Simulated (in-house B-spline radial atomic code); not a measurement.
**Db⁸²⁺: excited configurations**

Aim: the energies of several excited configurations of Db⁸²⁺ above a reference configuration, each from its own self-consistent run.

Method: Dirac-Hartree-Fock, average of configuration, Fermi nucleus, basis-set limit. Code: in-house B-spline radial atomic code version 1.

## Step 1: Starting point

| Property | Result |
| --- | --- |
| element | dubnium (Z = 105) |
| charge | +82 |
| electrons | 23 |
| configuration | [Ar] 3d5 |
| Hamiltonian | Dirac-Coulomb |
| nucleus | Fermi, rms radius 5.960 fm |

Outer shells as boxes (Hund's rule):

[Ar] 3d5
```
[Ar] core
3d [↑ ][↑ ][↑ ][↑ ][↑ ]
```

The boxes draw the filling by Hund's rule, which heavy ions in jj coupling don't follow; these runs average over all states of the configuration.

Settings of the run:

```ini
Z = 105
electrons = 23.0
configuration = [Ar] 3d5
hamiltonian = dirac
method = hf
spin_polarised = False
nucleus = fermi
rms_radius = 5.959947587995139
mass_number = 268
atomic_mass = 268.125669
speed_of_light = 137.035999084
```

The reference is known from an earlier run: -31660.523271 hartree in all. Up to eight levels, counted from the top:

```csv
orbital,occupation,energy (eV),<r> (bohr)
2s1/2,2,-38992.4,0.04524
2p1/2,2,-38039.5,0.03578
2p3/2,4,-30381.6,0.04772
3s1/2,2,-14759.2,0.1154
3p1/2,2,-14351.8,0.1071
3p3/2,4,-12358.2,0.1260
3d3/2,2,-11846.3,0.1071
3d5/2,3,-11467.2,0.1124
```

## Step 2: [Ne] 3s2 3p5 3d5 6s1

The settings differ from step 1 so:

```diff
@@ -2,3 +2,3 @@
 electrons = 23.0
-configuration = [Ar] 3d5
+configuration = [Ne] 3s2 3p5 3d5 6s1
 hamiltonian = dirac
```

The program writes no log. Results of the run, from its result record (rounded, main fields):

```text
{
  "status": "converged",
  "scf [iteration, energy, orbital gradient]": [
    [1, -31213.9335545, 21.7],
    [2, -31294.8779357, 0.883],
    [3, -31295.1342699, 0.414],
    [4, -31295.1904361, 0.194],
    [5, -31295.2061167, 0.0137],
    [6, -31295.206182, 2.59e-05],
    [7, -31295.206182, 3.35e-07]
  ],
  "energy [hartree]": {"total": -31295.206182, "kinetic": 44014.0004995, "nuclear": -78191.6219333, "coulomb": 3190.09071782, "exact_exchange": -307.675466108},
  "breit [hartree]": {"gaunt": 58.18812, "retardation": -5.46621, "frequency_dependence": -1.75254},
  "qed [hartree]": {"self_energy": 61.10941, "uehling": -19.2648, "wichmann_kroll": 1.165956},
  "recoil [hartree]": 0.03868083,
  "total_with_corrections [hartree]": -31201.1875651,
  "orbitals [hartree, bohr; first row names the columns]": [
    ["name", "occ", "eps", "<r>"],
    ["1s1/2", 2.0, -6222.6925, 0.011056],
    ["2s1/2", 2.0, -1440.0026, 0.045206],
    ["2p1/2", 2.0, -1405.2099, 0.035783],
    ["2p3/2", 4.0, -1123.3601, 0.047717],
    ["3s1/2", 2.0, -546.8479, 0.11514],
    ["3p1/2", 1.6667, -532.52481, 0.10675],
    ["3p3/2", 3.3333, -458.85759, 0.12552],
    ["3d3/2", 2.0, -440.34166, 0.10666],
    ["3d5/2", 3.0, -426.30706, 0.11197],
    ["6s1/2", 1.0, -113.17369, 0.54907]
  ],
  "sum_r [bohr^k]": {"-1": 745.1421, "1": 2.299852, "2": 0.5413224},
  "energy_minus_base [hartree]": 365.317089,
  "energy_minus_base_with_corrections [hartree]": 364.375238
}
```

It took 0.71 s on 1 thread, shared host.

energy_minus_base is the energy less that of the reference run.

## Step 3: Configuration [Ne] 3s2 3p5 3d5 6p1

The settings differ from step 2 so:

```diff
@@ -2,3 +2,3 @@
 electrons = 23.0
-configuration = [Ne] 3s2 3p5 3d5 6s1
+configuration = [Ne] 3s2 3p5 3d5 6p1
 hamiltonian = dirac
```

From the record:

```text
{
  "status": "converged",
  "scf [iteration, energy, orbital gradient]": [
    [1, -31207.3071877, 21.8],
    [2, -31288.2092937, 0.898],
    [3, -31288.4675273, 0.418],
    [4, -31288.5240838, 0.196],
    [5, -31288.5398609, 0.0139],
    [6, -31288.5399273, 2.53e-05],
    [7, -31288.5399273, 2.99e-07]
  ],
  "energy [hartree]": {"total": -31288.5399273, "kinetic": 43991.6302411, "nuclear": -78161.4163339, "coulomb": 3188.84444748, "exact_exchange": -307.598281976},
  "breit [hartree]": {"gaunt": 58.20624, "retardation": -5.471352, "frequency_dependence": -1.759828},
  "qed [hartree]": {"self_energy": 61.02804, "uehling": -19.23425, "wichmann_kroll": 1.164333},
  "recoil [hartree]": 0.03859145,
  "total_with_corrections [hartree]": -31194.568149,
  "orbitals [hartree, bohr; first row names the columns]": [
    ["name", "occ", "eps", "<r>"],
    ["1s1/2", 2.0, -6222.7324, 0.011056],
    ["2s1/2", 2.0, -1440.0289, 0.045207],
    ["2p1/2", 2.0, -1405.2636, 0.035783],
    ["2p3/2", 4.0, -1123.4138, 0.047716],
    ["3s1/2", 2.0, -546.8873, 0.11514],
    ["3p1/2", 1.6667, -532.59106, 0.10675],
    ["3p3/2", 3.3333, -458.92292, 0.12552],
    ["3d3/2", 2.0, -440.40295, 0.10666],
    ["3d5/2", 3.0, -426.3687, 0.11197],
    ["6p1/2", 0.33333, -111.46004, 0.54567],
    ["6p3/2", 0.66667, -104.03115, 0.58566]
  ],
  "sum_r [bohr^k]": {"-1": 744.8536, "1": 2.323119, "2": 0.5721052},
  "energy_minus_base [hartree]": 371.983344,
  "energy_minus_base_with_corrections [hartree]": 370.994655
}
```

Run time: 0.76 s. Hardware: 1 thread, shared host.

## Step 4: [Ar] 3d4 5s1

The settings differ from step 3 so:

```diff
@@ -2,3 +2,3 @@
 electrons = 23.0
-configuration = [Ne] 3s2 3p5 3d5 6p1
+configuration = [Ar] 3d4 5s1
 hamiltonian = dirac
```

From the record:

```text
{
  "status": "converged",
  "scf [iteration, energy, orbital gradient]": [
    [1, -31324.5292968, 17.9],
    [2, -31401.971923, 0.64],
    [3, -31402.1882232, 0.301],
    [4, -31402.2359805, 0.141],
    [5, -31402.2494594, 0.00896],
    [6, -31402.2495089, 1.83e-05],
    [7, -31402.2495089, 3.63e-07]
  ],
  "energy [hartree]": {"total": -31402.2495089, "kinetic": 44244.6370325, "nuclear": -78547.6693347, "coulomb": 3214.23128302, "exact_exchange": -313.448489753},
  "breit [hartree]": {"gaunt": 58.85884, "retardation": -5.542595, "frequency_dependence": -1.80107},
  "qed [hartree]": {"self_energy": 61.36851, "uehling": -19.32173, "wichmann_kroll": 1.169774},
  "recoil [hartree]": 0.03876271,
  "total_with_corrections [hartree]": -31307.4790108,
  "orbitals [hartree, bohr; first row names the columns]": [
    ["name", "occ", "eps", "<r>"],
    ["1s1/2", 2.0, -6220.2505, 0.011057],
    ["2s1/2", 2.0, -1439.1898, 0.045216],
    ["2p1/2", 2.0, -1404.1916, 0.035771],
    ["2p3/2", 4.0, -1122.6174, 0.047684],
    ["3s1/2", 2.0, -546.63635, 0.11511],
    ["3p1/2", 2.0, -531.76848, 0.10677],
    ["3p3/2", 4.0, -458.0181, 0.12557],
    ["3d3/2", 1.6, -440.00119, 0.10662],
    ["3d5/2", 2.4, -425.93297, 0.11194],
    ["5s1/2", 1.0, -168.61029, 0.36842]
  ],
  "sum_r [bohr^k]": {"-1": 748.5342, "1": 2.128518, "2": 0.3589241},
  "energy_minus_base [hartree]": 258.273762,
  "energy_minus_base_with_corrections [hartree]": 258.083793
}
```

Run time: 0.61 s. Hardware: 1 thread, shared host.

## Step 5: [Ar] 3d4 7s1

The settings differ from step 4 so:

```diff
@@ -2,3 +2,3 @@
 electrons = 23.0
-configuration = [Ar] 3d4 5s1
+configuration = [Ar] 3d4 7s1
 hamiltonian = dirac
```

From the record:

```text
{
  "status": "converged",
  "scf [iteration, energy, orbital gradient]": [
    [1, -31236.6934581, 17.8],
    [2, -31314.5562685, 0.64],
    [3, -31314.766967, 0.301],
    [4, -31314.8135848, 0.142],
    [5, -31314.8267805, 0.00881],
    [6, -31314.8268274, 1.92e-05],
    [7, -31314.8268274, 3.88e-07]
  ],
  "energy [hartree]": {"total": -31314.8268274, "kinetic": 44123.0925831, "nuclear": -78302.5393816, "coulomb": 3177.50598661, "exact_exchange": -312.886015557},
  "breit [hartree]": {"gaunt": 58.73826, "retardation": -5.525009, "frequency_dependence": -1.803203},
  "qed [hartree]": {"self_energy": 61.24914, "uehling": -19.28204, "wichmann_kroll": 1.167577},
  "recoil [hartree]": 0.03861554,
  "total_with_corrections [hartree]": -31220.2434846,
  "orbitals [hartree, bohr; first row names the columns]": [
    ["name", "occ", "eps", "<r>"],
    ["1s1/2", 2.0, -6222.2094, 0.011057],
    ["2s1/2", 2.0, -1440.9123, 0.045214],
    ["2p1/2", 2.0, -1405.9888, 0.035768],
    ["2p3/2", 4.0, -1124.3553, 0.047679],
    ["3s1/2", 2.0, -548.12931, 0.11509],
    ["3p1/2", 2.0, -533.31828, 0.10674],
    ["3p3/2", 4.0, -459.51701, 0.12553],
    ["3d3/2", 1.6, -441.55357, 0.10658],
    ["3d5/2", 2.4, -427.47065, 0.11189],
    ["7s1/2", 1.0, -81.186298, 0.76568]
  ],
  "sum_r [bohr^k]": {"-1": 746.1986, "1": 2.525305, "2": 0.8614112},
  "energy_minus_base [hartree]": 345.696444,
  "energy_minus_base_with_corrections [hartree]": 345.319319
}
```

Run time: 0.65 s. Hardware: 1 thread, shared host.

## Step 6: Run with [Ar] 3d4 6p1

The settings differ from step 5 so:

```diff
@@ -2,3 +2,3 @@
 electrons = 23.0
-configuration = [Ar] 3d4 7s1
+configuration = [Ar] 3d4 6p1
 hamiltonian = dirac
```

From the record:

```text
{
  "status": "converged",
  "scf [iteration, energy, orbital gradient]": [
    [1, -31262.213895, 17.9],
    [2, -31339.876957, 0.681],
    [3, -31340.1066433, 0.319],
    [4, -31340.1571842, 0.15],
    [5, -31340.1713791, 0.0097],
    [6, -31340.1714344, 2.24e-05],
    [7, -31340.1714344, 2.38e-07]
  ],
  "energy [hartree]": {"total": -31340.1714344, "kinetic": 44143.9642283, "nuclear": -78361.3160416, "coulomb": 3190.16404207, "exact_exchange": -312.983663079},
  "breit [hartree]": {"gaunt": 58.79457, "retardation": -5.535824, "frequency_dependence": -1.809765},
  "qed [hartree]": {"self_energy": 61.20656, "uehling": -19.26439, "wichmann_kroll": 1.166667},
  "recoil [hartree]": 0.03858647,
  "total_with_corrections [hartree]": -31245.5750399,
  "orbitals [hartree, bohr; first row names the columns]": [
    ["name", "occ", "eps", "<r>"],
    ["1s1/2", 2.0, -6221.5238, 0.011057],
    ["2s1/2", 2.0, -1440.2893, 0.045216],
    ["2p1/2", 2.0, -1405.3693, 0.035768],
    ["2p3/2", 4.0, -1123.755, 0.047681],
    ["3s1/2", 2.0, -547.59157, 0.11511],
    ["3p1/2", 2.0, -532.79038, 0.10675],
    ["3p3/2", 4.0, -459.00423, 0.12554],
    ["3d3/2", 1.6, -441.02026, 0.10659],
    ["3d5/2", 2.4, -426.94235, 0.1119],
    ["6p1/2", 0.33333, -111.48496, 0.54556],
    ["6p3/2", 0.66667, -104.05428, 0.58554]
  ],
  "sum_r [bohr^k]": {"-1": 746.7579, "1": 2.331996, "2": 0.574542},
  "energy_minus_base [hartree]": 320.351837,
  "energy_minus_base_with_corrections [hartree]": 319.987764
}
```

Run time: 0.7 s. Hardware: 1 thread, shared host.

## Step 7: All configurations in order

| net move | configuration | energy above the reference (eV) | with Breit, QED, recoil (eV) | largest <r> (bohr) |
| --- | --- | --- | --- | --- |
| 3d → 5s | [Ar] 3d4 5s1 | 7027.99 | 7022.82 | 0.368 |
| 3d → 6p | [Ar] 3d4 6p1 | 8717.22 | 8707.31 | 0.586 |
| 3d → 7s | [Ar] 3d4 7s1 | 9406.88 | 9396.62 | 0.766 |
| 3p → 6s | [Ne] 3s2 3p5 3d5 6s1 | 9940.78 | 9915.16 | 0.549 |
| 3p → 6p | [Ne] 3s2 3p5 3d5 6p1 | 10122.2 | 10095.3 | 0.586 |

Quantum defects of the promoted electron, δ = n − ζ/√(−2ε) with ζ = 83 and ε its orbital energy in hartree:

| promotion | δ |
| --- | --- |
| 3d → 5s | 0.480 |
| 3d → 6p | 0.314 |
| 3d → 7s | 0.486 |
| 3p → 6s | 0.483 |
| 3p → 6p | 0.313 |

**Reading.** The energies run from 7027.99 eV (3d → 5s) to 10122.2 eV (3p → 6p). Of those tabulated, the defect is largest for 7s (0.49) and least for 6p (0.31); at this charge much of the defect is relativistic. Two partly filled shells share a symmetry and can mix in the average, which may lower the energy, for: 3p → 6p. These are averages over configurations, without correlation, not spectroscopic levels.
